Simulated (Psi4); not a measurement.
# CuF (fluorocopper) at B3LYP/def2-TZVPP

What is the energy change on altering one bond length of CuF (fluorocopper) at B3LYP/def2-TZVPP? 

Program for the calculation: Psi4 1.11.

5 further runs of the same task are left out: 5 that didn't finish.

**The experiment to reproduce.**

NIST CCCBDB quotes, for the gas: dipole moment 5.77 D.

How close the calculation comes is told below.

## 1. The structure to begin with

CuF: 2 atoms, total charge 0, spin state singlet. As SMILES, `[F][Cu]`. The shape is that of a PBE0-D4/def2-TZVP optimisation.

Bond lengths: F1–Cu2 1.765 Å.

## 2. Energy and forces at B3LYP/def2-TZVPP

File input.in:

```
memory 2200 mb

molecule {
  0 1
  F      0.751010    -0.268940     0.377080
  Cu    -0.751010     0.268940    -0.377080
  units angstrom
  symmetry c1
}

set basis def2-TZVPP
set reference rks
set puream true
set e_convergence 1e-09
set d_convergence 1e-08
set scf_type pk
set dft_radial_points 99
set dft_spherical_points 590

result, w = gradient('b3lyp', return_wfn=True)
oeprop(w, 'WIBERG_LOWDIN_INDICES', 'MAYER_INDICES', 'MULLIKEN_CHARGES', title='B3LYP')
print_variables()
```

Command:

```console
$ psi4 input.in input.out -n 1
```

input.out:

```text
[...]
  Running in c1 symmetry.
[...]
  Nuclear repulsion =   78.265944935116750
[...]
  Multiplicity = 1
[...]
  Nalpha       = 19
  Nbeta        = 19
[...]
    Number of basis functions: 95
[...]
   @RKS iter   1: -1737.55772577841981    2.57343e-01   4.45165e-02 DIIS/ADIIS
[...]
   @RKS iter  13: -1740.45883454911564   -2.50111e-12   6.08081e-09 DIIS
[...]
    Orbital Energies [Eh]
    ---------------------
    Doubly Occupied:
       1A   -323.032642     2A    -38.827332     3A    -34.032172
       4A    -34.032172     5A    -34.031669     6A    -24.579577
       7A     -4.319315     8A     -2.816301     9A     -2.811622
      10A     -2.811622    11A     -1.055796    12A     -0.388214
      13A     -0.353139    14A     -0.353139    15A     -0.304762
      16A     -0.304762    17A     -0.279569    18A     -0.279569
      19A     -0.269091
[...]
  @RKS Final Energy: -1740.45883454911564
   => Energetics <=
    Nuclear Repulsion Energy =             78.2659449351167495
    One-Electron Energy =               -2583.5031317398443207
    Two-Electron Energy =                 827.3899920463654780
    DFT Exchange-Correlation Energy =     -62.6116397907536566
    Empirical Dispersion Energy =           0.0000000000000000
    VV10 Nonlocal Energy =                  0.0000000000000000
    Total Energy =                      -1740.4588345491156360
[...]
 Multipole Moments:
 ------------------------------------------------------------------------------------
     Multipole            Electronic (a.u.)      Nuclear  (a.u.)        Total (a.u.)
 ------------------------------------------------------------------------------------
 L = 1.  Multiply by 2.5417464519 to convert [e a0] to [Debye]
 Dipole X            :          0.0000000           -0.0000000            0.0000000
 Dipole Y            :          0.0000000            0.0000000            0.0000000
 Dipole Z            :         -2.6347677            0.6273555           -2.0074122
 Magnitude           :                                                    2.0074122
[...]
  -Total Gradient:
     Atom            X                  Y                   Z
    ------   -----------------  -----------------  -----------------
       1       -0.000000000000    -0.000000000000    -0.001948675922
       2        0.000000000001     0.000000000000     0.001946562540
[...]
  Mulliken Charges: (a.u.)
   Center  Symbol    Alpha    Beta     Spin     Total
       1     F     4.76908  4.76908  0.00000 -0.53816
       2    CU    14.23092 14.23092  0.00000  0.53816
   Total alpha = 19.00000, Total beta = 19.00000, Total charge = -0.00000
  Mayer Bond Indices:
[...]
```

Run time: 32 s. Hardware: 1 thread of Intel Xeon at 2.50GHz (Skylake/Cascade Lake), shared host; peak memory 0.64 GiB.

## 3. The distorted shape: a single-point energy at B3LYP/def2-TZVPP

File calc.py:

```python
import psi4

psi4.set_memory('2200 MB')
psi4.set_num_threads(1)
psi4.core.set_output_file('run.log', False)

mol = psi4.geometry("""
0 1
F
Cu 1 2.647
symmetry c1
""")

options = {'basis': 'def2-TZVPP', 'puream': True, 'e_convergence': 1e-09, 'd_convergence': 1e-08, 'scf_type': 'pk', 'dft_radial_points': 99, 'dft_spherical_points': 590}
psi4.set_options(options)

e_tot, wfn = psi4.energy('b3lyp', return_wfn=True)
psi4.oeprop(wfn, 'LOWDIN_CHARGES', 'MAYER_INDICES', 'DIPOLE', title='B3LYP')
print(f'total energy {e_tot:.8f} hartree = {e_tot * 27.211386:.5f} eV')
for k, v in sorted(psi4.core.scalar_variables().items()):
    print(f'{k:45s} {v:18.10f}')
```

Command:

```console
$ python calc.py
```

run.log:

```text
[...]
  Running in c1 symmetry.
[...]
  Nuclear repulsion =   52.178032483894988
[...]
  Multiplicity = 1
[...]
  Nalpha       = 19
  Nbeta        = 19
[...]
    Number of basis functions: 95
[...]
   @RKS iter   1: -1737.36490341919421    7.41290e-02   4.48817e-02 DIIS/ADIIS
[...]
   @RKS iter  14: -1740.38384269167091   -1.61435e-11   4.08857e-09 DIIS
[...]
    Orbital Energies [Eh]
    ---------------------
    Doubly Occupied:
       1A   -323.060118     2A    -38.847076     3A    -34.053262
       4A    -34.053262     5A    -34.051677     6A    -24.526902
       7A     -4.340495     8A     -2.836263     9A     -2.836263
      10A     -2.834165    11A     -0.978930    12A     -0.332766
      13A     -0.332766    14A     -0.331044    15A     -0.331023
      16A     -0.331023    17A     -0.270780    18A     -0.260219
      19A     -0.260219
[...]
  @RKS Final Energy: -1740.38384269167091
   => Energetics <=
    Nuclear Repulsion Energy =             52.1780324838949880
    One-Electron Energy =               -2531.2284052438117214
    Two-Electron Energy =                 801.2418041259985557
    DFT Exchange-Correlation Energy =     -62.5752740577530346
    Empirical Dispersion Energy =           0.0000000000000000
    VV10 Nonlocal Energy =                  0.0000000000000000
    Total Energy =                      -1740.3838426916711342
[...]
 Multipole Moments:
 ------------------------------------------------------------------------------------
     Multipole            Electronic (a.u.)      Nuclear  (a.u.)        Total (a.u.)
 ------------------------------------------------------------------------------------
 L = 1.  Multiply by 2.5417464519 to convert [e a0] to [Debye]
 Dipole X            :          0.0000000            0.0000000            0.0000000
 Dipole Y            :          0.0000000            0.0000000            0.0000000
 Dipole Z            :          4.0352245           -0.9410200            3.0942045
 Magnitude           :                                                    3.0942045
[...]
```

The script printed:

```text
total energy -1740.38384269 hartree = -47358.25653 eV
CURRENT ENERGY                                  -1740.3838426917
CURRENT REFERENCE ENERGY                        -1740.3838426917
DD SOLVATION ENERGY                                 0.0000000000
DFT FUNCTIONAL TOTAL ENERGY                     -1740.3838426917
DFT TOTAL ENERGY                                -1740.3838426917
DFT VV10 ENERGY                                     0.0000000000
DFT XC ENERGY                                     -62.5752740578
GRID ELECTRONS ALPHA                               18.9999991847
GRID ELECTRONS BETA                                18.9999991847
GRID ELECTRONS TOTAL                               37.9999983695
NUCLEAR REPULSION ENERGY                           52.1780324839
ONE-ELECTRON ENERGY                             -2531.2284052438
PCM POLARIZATION ENERGY                             0.0000000000
PE ENERGY                                           0.0000000000
SCF ITERATION ENERGY                            -1740.3838426917
SCF ITERATIONS                                     14.0000000000
SCF TOTAL ENERGY                                -1740.3838426917
TWO-ELECTRON ENERGY                               801.2418041260
XC GRID RADIAL POINTS                              99.0000000000
XC GRID SPHERICAL POINTS                          590.0000000000
XC GRID TOTAL POINTS                           112144.0000000000
```

Run time: 14 s. Hardware: 1 thread of Intel Xeon at 2.50GHz (Skylake/Cascade Lake), shared host; peak memory 0.63 GiB.

## 4. Summary of results

Level: B3LYP/def2-TZVPP.

| quantity | value |
| --- | --- |
| first shape: total energy | -1740.45883 Eh |
| first shape: dipole moment | 5.10 D |
| first shape: HOMO energy | -7.32 eV |
| first shape: LUMO energy | -3.44 eV |
| first shape: HOMO–LUMO gap | 3.88 eV |
| first shape: largest force on an atom | 0.100 eV/Å |
| distorted shape: total energy | -1740.38384 Eh |
| distorted shape: dipole moment | 7.86 D |
| distorted shape: HOMO energy | -7.08 eV |
| distorted shape: LUMO energy | -4.65 eV |
| distorted shape: HOMO–LUMO gap | 2.43 eV |
| energy change with the F1–Cu2 bond stretched from 1.765 to 2.647 Å | 2.041 eV |

What this shows: With the F1–Cu2 bond stretched from 1.765 to 2.647 Å the energy rises by 2.04 eV (47 kcal/mol). The first shape isn't relaxed at this level, so the change isn't measured from a minimum. A restricted reference can't describe the breaking bond well at this length. Experiment gives 5.77 D for the dipole moment (NIST CCCBDB), so the computed value is 0.67 D (12 %) too low.
